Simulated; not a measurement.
# Cl (Cmce): cell relaxations under several functionals, by script

A script is to give cell relaxations under several functionals; the system is Cl (Cmce).

Program: an electronic-structure code through its Python package. The levels of theory stand in the script. These are calculated values, not measurements.

### 1 The system

Symmetry: Cmce, No. 64, orthorhombic system. The conventional cell has a = 6.290 Å, b = 4.500 Å, c = 8.210 Å, α = 90.00°, β = 90.00°, γ = 90.00°. Around Cl (site symmetry m) lie 1 Cl at 2.02 Å.

The script holds or builds the structure itself.

### 2 The code

Contents of run_lattice.py:

```python
# -*- coding: utf-8 -*-
"""How the lattice of Cl depends on the functional."""

import dft as az
import numpy as np

def edges_and_angles(cell):
    cell = np.asarray(cell)
    a, b, c = np.linalg.norm(cell, axis=1)
    cosines = cell[1] @ cell[2] / (b * c), cell[0] @ cell[2] / (a * c), cell[0] @ cell[1] / (a * b)
    return (a, b, c, *np.degrees(np.arccos(cosines)))


def main():
    cell = (
        az.Lattice.from_parameters(6.29, 4.5, 8.21, alpha=90, beta=90, gamma=90)
        .space_group(64, hermann_mauguin="Cmce")
        .atom("Cl", [0.5, 0.63, 0.1])
        .primitive()
    )

    calc = (
        cell.calculation()
        .basis(38 * az.Ry)
        .kpoints(mesh=(6, 6, 4))
        .occupations("Fixed")
        .scf(tolerance=1e-10)
        .relax(cell=True)
    )

    levels = [("pbe", "none"), ("pbe", "d4"), ("r2scan", "d4"), ("pbesol", "none")]
    print("level            a       b       c    alpha   beta  gamma  V/atom  steps")
    for name, dispersion in levels:
        seen = []
        run = calc.functional(name, dispersion=dispersion).session().plan()
        res = run.execute(on_event=lambda e: seen.append(e) if e["event"] == "relax_step" else None)
        cell = res.lattice.cell_ang
        label = name if dispersion == "none" else f"{name}+{dispersion}"
        print("{:13s} {:7.4f} {:7.4f} {:7.4f} {:6.2f} {:6.2f} {:6.2f}".format(label, *edges_and_angles(cell)), f"{abs(np.linalg.det(cell)) / len(res.lattice.sites):7.3f} {len(seen):5d}")


if __name__ == "__main__":
    main()
```

### 3 Launch

Run with:

```
python run_lattice.py
```

The program printed:

```text
level            a       b       c    alpha   beta  gamma  V/atom  steps
pbe            4.4678  4.4678  8.3076  90.00  90.00  57.72  35.051     9
pbe+d4         3.8644  3.8644  8.0926  90.00  90.00  63.49  27.037    12
r2scan+d4      3.7858  3.7858  8.1774  90.00  90.00  65.33  26.625     8
pbesol         3.9813  3.9813  8.0100  90.00  90.00  58.31  27.009    10
```

Run time: 8 min. Hardware: 1 thread of Arm Neoverse N1, shared host; peak memory 0.74 GiB.

### 4 The engine's runs

The 4 runs, in the order started:

| run | functional | dispersion | energy (eV/atom) | final volume (Å³/atom) | pressure (GPa) | gap on the mesh (eV) | SCF cycles in all | CPU time (s) |
| --- | --- | --- | --- | --- | --- | --- | --- | --- |
| 1 | pbe | none | -1079.4981 | 35.05 | 0.00 | 2.31 | 66 | 93 |
| 2 | pbe | d4 | -1079.6500 | 27.04 | 0.00 | 2.19 | 84 | 120 |
| 3 | r2scan | d4 | -1083.6971 | 26.63 | -0.02 | 2.64 | 56 | 170 |
| 4 | pbesol | none | -1060.8119 | 27.01 | -0.02 | 2.02 | 75 | 100 |

Totals hang on method, basis and potentials, so only like runs compare.

### 5 Path of the relaxation of run 1

Relaxation path:

| step | E - E(step 1) (eV/cell) | largest force component (eV/Å) | pressure (GPa) | volume (Å³) |
| --- | --- | --- | --- | --- |
| 1 | 0.0000 | 0.0800 | 0.66 | 116.19 |
| 2 | -0.0422 | 0.0257 | 0.33 | 122.62 |
| 3 | -0.0637 | 0.0249 | 0.06 | 130.06 |
| 4 | -0.0754 | 0.1116 | 0.31 | 132.87 |
| 5 | -0.0838 | 0.0038 | 0.03 | 136.74 |
| 6 | -0.0869 | 0.0071 | 0.03 | 139.08 |
| 7 | -0.0870 | 0.0060 | 0.00 | 139.79 |
| 8 | -0.0870 | 0.0073 | -0.01 | 140.21 |
| 9 | -0.0881 | 0.0075 | 0.00 | 140.21 |

Step 1 is the start. Step 9 repeats the geometry before it on a plane-wave basis chosen anew for that cell, so its energy need not be comparable with the rows above.

Lengths and angles in the start's conventional setting:

|  | before | after | change |
| --- | --- | --- | --- |
| a (Å) | 6.290 | 7.826 | +24.4 % |
| b (Å) | 4.500 | 4.313 | -4.2 % |
| c (Å) | 8.210 | 8.308 | +1.2 % |
| volume (Å³/atom) | 29.05 | 35.05 | +20.7 % |
| shortest distance (Å) | 2.016 | 2.026 | +0.5 % |
| space group (0.01 Å) | Cmce | Cmce | same |

Forces and stress were held to the start's 8 operations: a distortion of lower symmetry was not tested.

### 6 The relaxation of run 4, step by step

Relaxation path:

| step | E - E(step 1) (eV/cell) | largest force component (eV/Å) | pressure (GPa) | volume (Å³) |
| --- | --- | --- | --- | --- |
| 1 | 0.0000 | 0.1630 | -0.85 | 116.19 |
| 2 | -0.0516 | 0.1307 | -0.11 | 110.36 |
| 3 | -0.0493 | 0.1848 | 0.59 | 101.82 |
| 4 | -0.0724 | 0.0123 | -0.28 | 107.43 |
| 5 | -0.0862 | 0.0222 | -0.09 | 105.32 |
| 6 | -0.0984 | 0.0064 | 0.09 | 103.90 |
| 7 | -0.1022 | 0.1303 | -0.20 | 103.43 |
| 8 | -0.1066 | 0.0303 | -0.07 | 108.13 |
| 9 | -0.1071 | 0.0040 | -0.02 | 108.04 |
| 10 | -0.1070 | 0.0040 | -0.02 | 108.04 |

Step 1 is the start. Step 10 repeats the geometry before it on a plane-wave basis chosen anew for that cell, so its energy need not be comparable with the rows above. Step 3 was tried and not accepted.

Lengths and angles in the start's conventional setting:

|  | before | after | change |
| --- | --- | --- | --- |
| a (Å) | 6.290 | 6.954 | +10.6 % |
| b (Å) | 4.500 | 3.879 | -13.8 % |
| c (Å) | 8.210 | 8.010 | -2.4 % |
| volume (Å³/atom) | 29.05 | 27.01 | -7.0 % |
| shortest distance (Å) | 2.016 | 2.033 | +0.9 % |
| space group (0.01 Å) | Cmce | Cmce | same |

Forces and stress were held to the start's 8 operations: a distortion of lower symmetry was not tested.

### 7 Results

| quantity | value |
| --- | --- |
| runs compared | 4 |
| relaxed volume | 26.63 (r2scan d4) to 35.05 Å³/atom (pbe) |
| gap on the mesh | 2.02 (run 4) to 2.64 eV (run 3) |

**Reading.** From smallest to largest: r2SCAN+D4 (26.63 Å³ an atom, -8.3 % against the start), PBEsol (27.01 Å³ an atom, -7.0 % against the start), PBE+D4 (27.04 Å³ an atom, -6.9 % against the start) and PBE (35.05 Å³ an atom, +20.7 % against the start). The spread is 31.6 % in volume. In run 1, over 7 moves the cell grew by 20.7 % in volume, and the space group stayed Cmce. In run 4, over 7 moves the cell shrank by 7.0 % in volume, and the space group stayed Cmce. No spin polarisation was allowed.
